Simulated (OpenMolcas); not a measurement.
# Os⁶⁺ among point charges: CASSCF and CASPT2 levels and susceptibility, part 2 of 2

Aim: the splitting of the states of Os⁶⁺ in the field of 4 point charges, its lowest levels with spin-orbit coupling and its magnetic susceptibility.

OpenMolcas 26.06; ANO-RCC-VTZP, DKH2, active space 2 electrons in 5 orbitals (5d), orbitals: per spin and parity. Surroundings: 4 point charges of -1.5 e arranged as a tetrahedron (Td), 1.75 Å from the ion.

## (6) CASPT2: IPEA 0.25, imaginary shift 0.1 (closed shells correlated: 4f 5s 5p)

Input file a.inp:

```
>>> COPY JOB001 $Project.JobIph
&CASPT2
Multistate=10 1 2 3 4 5 6 7 8 9 10
NoMult
Frozen=23
IPEA=0.25
Imaginary=0.1
MaxIter=60
WThr=0.0 0.3 0.05
PrWF=0.5
NoMix
>>> COPY JOB002 $Project.JobIph
&CASPT2
Multistate=15 1 2 3 4 5 6 7 8 9 10 11 12 13 14 15
NoMult
Frozen=23
IPEA=0.25
Imaginary=0.1
MaxIter=60
WThr=0.0 0.3 0.05
PrWF=0.5
NoMix
```

The log of the run:

```text
Orbital specifications:
      -----------------------

      Symmetry species                           1
                                                 a
      Frozen orbitals                           23
      Inactive orbitals                         11
      Active orbitals                            5
      Secondary orbitals                        65
      Deleted orbitals                           0
      Number of basis functions                104
Type of calculation                        SS-CASPT2
      Fock operator                              state-specific
      IPEA shift                                 0.25
      Real shift                                 0.00
      Imaginary shift                            0.10
      The input orbitals will be transformed to quasi-canonical
Reference energy:      -17240.6307830365
      E2 (Non-variational):      -1.0107806832
      Shift correction:          -0.0000815695
      E2 (Variational):          -1.0108622528
      Total energy:          -17241.6416452893
      Residual norm:              0.0000001373
      Reference weight:           0.93104
      Contributions to the CASPT2 correlation energy
      Active & Virtual Only:         -0.0038555312
      One Inactive Excited:          -0.1233737516
      Two Inactive Excited:          -0.8835514005
Reference energy:      -17240.6099915407
      E2 (Non-variational):      -1.0116730673
      Shift correction:          -0.0000823928
      E2 (Variational):          -1.0117554601
      Total energy:          -17241.6217470008
      Residual norm:              0.0000001690
      Reference weight:           0.93084
      Contributions to the CASPT2 correlation energy
      Active & Virtual Only:         -0.0040557601
      One Inactive Excited:          -0.1240509898
      Two Inactive Excited:          -0.8835663174
::    CASPT2 Root  1     Total energy: -17241.64164529
::    CASPT2 Root  2     Total energy: -17241.62174700
::    CASPT2 Root  3     Total energy: -17241.62350875
::    CASPT2 Root  4     Total energy: -17241.62362106
::    CASPT2 Root  5     Total energy: -17241.60920409
::    CASPT2 Root  6     Total energy: -17241.60807949
::    CASPT2 Root  7     Total energy: -17241.60812609
::    CASPT2 Root  8     Total energy: -17241.56398767
::    CASPT2 Root  9     Total energy: -17241.56323640
::    CASPT2 Root 10     Total energy: -17241.56325770
Orbital specifications:
      -----------------------

      Symmetry species                           1
                                                 a
      Frozen orbitals                           23
      Inactive orbitals                         11
      Active orbitals                            5
      Secondary orbitals                        65
      Deleted orbitals                           0
      Number of basis functions                104
Type of calculation                        SS-CASPT2
      Fock operator                              state-specific
      IPEA shift                                 0.25
      Real shift                                 0.00
      Imaginary shift                            0.10
      The input orbitals will be transformed to quasi-canonical
Reference energy:      -17240.5660093217
      E2 (Non-variational):      -1.0228797060
      Shift correction:          -0.0001294348
      E2 (Variational):          -1.0230091408
      Total energy:          -17241.5890184625
      Residual norm:              0.0000003376
      Reference weight:           0.92629
      Contributions to the CASPT2 correlation energy
      Active & Virtual Only:         -0.0133944734
      One Inactive Excited:          -0.1216744904
      Two Inactive Excited:          -0.8878107422
Reference energy:      -17240.5660093217
      E2 (Non-variational):      -1.0228602431
      Shift correction:          -0.0001294250
      E2 (Variational):          -1.0229896681
      Total energy:          -17241.5889989898
      Residual norm:              0.0000003377
      Reference weight:           0.92630
      Contributions to the CASPT2 correlation energy
      Active & Virtual Only:         -0.0133944750
      One Inactive Excited:          -0.1216737528
      Two Inactive Excited:          -0.8877920153
::    CASPT2 Root  1     Total energy: -17241.58901846
::    CASPT2 Root  2     Total energy: -17241.58899899
::    CASPT2 Root  3     Total energy: -17241.57424786
::    CASPT2 Root  4     Total energy: -17241.57306830
::    CASPT2 Root  5     Total energy: -17241.57416984
::    CASPT2 Root  6     Total energy: -17241.55538699
::    CASPT2 Root  7     Total energy: -17241.54826356
::    CASPT2 Root  8     Total energy: -17241.54654074
::    CASPT2 Root  9     Total energy: -17241.54832219
::    CASPT2 Root 10     Total energy: -17241.53468725
::    CASPT2 Root 11     Total energy: -17241.53470670
::    CASPT2 Root 12     Total energy: -17241.53345167
::    CASPT2 Root 13     Total energy: -17241.53372953
::    CASPT2 Root 14     Total energy: -17241.53362316
::    CASPT2 Root 15     Total energy: -17241.42918199
```

This run took 30 s in all on 1 thread, shared host.

SS-CASPT2: lowest energy less the reference's lowest, -1.0109 hartree; reference weights 0.923 to 0.931.

Spin-free states, with their symmetry labels:

| state | degeneracy | E (cm-1) | free-ion L (%) |
| --- | --- | --- | --- |
| 3A2 | 1 | 0 | F (100) |
| 3T2 | 3 | 4101 | F (100) |
| 3T1 | 3 | 7281 | F (98) |
| 1E | 2 | 11552 | D (82) |
| 1T2 | 3 | 14884 | D (92) |
| 3T1 | 3 | 17152 | P (98) |
| 1A1 | 1 | 18932 | G (98) |
| 1T1 | 3 | 20617 | G (100) |
| 1E | 2 | 23472 | G (82) |
| 1T2 | 3 | 23713 | G (92) |
| 1A1 | 1 | 46630 | S (98) |

With spin-orbit coupling:

```csv
E (cm-1),Degeneracy,Label,2S+1
0,3,T2,3
1700,2,E,3
10800,1,A2,3
11420,3,T2,3
11740,3,T1,3
16390,1,A1,3
18310,3,T2,3
19630,2,E,3
20180,3,T1,3
20230,2,E,3
20610,3,T2,3
21690,1,A1,3
24010,3,T1,3
31520,1,A1,1
31790,2,E,3
32510,3,T1,1
33300,3,T2,1
36180,3,T2,1
36200,2,E,1
59680,1,A1,1
```

Powder χT (cm³ K/mol): 0.03 at 2 K, 0.03 at 5 K, 0.04 at 10 K, 0.04 at 20 K, 0.05 at 50 K, 0.06 at 100 K, 0.07 at 150 K, 0.09 at 200 K, 0.10 at 250 K, 0.11 at 300 K.

## (7) The methods side by side

A. CASSCF
B. SS-CASPT2, IPEA 0.25, imaginary shift 0.1 (closed shells correlated: 4f 5s 5p)

| method | ground state | first state of that spin (cm-1) | first gap with spin-orbit (cm-1) | χT at 300 K |
| --- | --- | --- | --- | --- |
| A | 3A2 | 3T2 4563 | 2035.9 | 0.09 |
| B | 3A2 | 3T2 4101 | 1697.1 | 0.11 |

## (8) Summary of results

The summary covers parts 1 to 2.

| quantity | value |
| --- | --- |
| method | SS-CASPT2, IPEA 0.25, imaginary shift 0.1 (closed shells correlated: 4f 5s 5p) |
| spin-free ground state | 3A2, 1-fold in its orbital part |
| first state of the same spin within the active space | 3T2 at 4100 cm⁻¹ |
| lowest level | 3-fold T2 |
| next level | 1697.1 cm⁻¹ |
| χT at 300 K | 0.11 cm³ K/mol |
| effective moment at 300 K | 0.95 μB |

Cost by method:

| method | time of its own steps | time with the reference |
| --- | --- | --- |
| A. CASSCF | 13 s | 13 s |
| B. SS-CASPT2, IPEA 0.25, imaginary shift 0.1, +4f 5s 5p | 30 s | 42 s |

Times are of one thread on a shared host.

What this shows: The spin-free ground state (3A2) comes to 100 % from free-ion F terms and keeps the highest spin of the shell. χT at 300 K is 0.11, against 1.00 cm³ K/mol for the spin alone, so spin-orbit coupling lowers it. CASPT2 does not keep the components of a term degenerate, and the means are used. The field of point charges can differ much from that of real complexes. This is an electrostatic model: the charges have no orbitals.
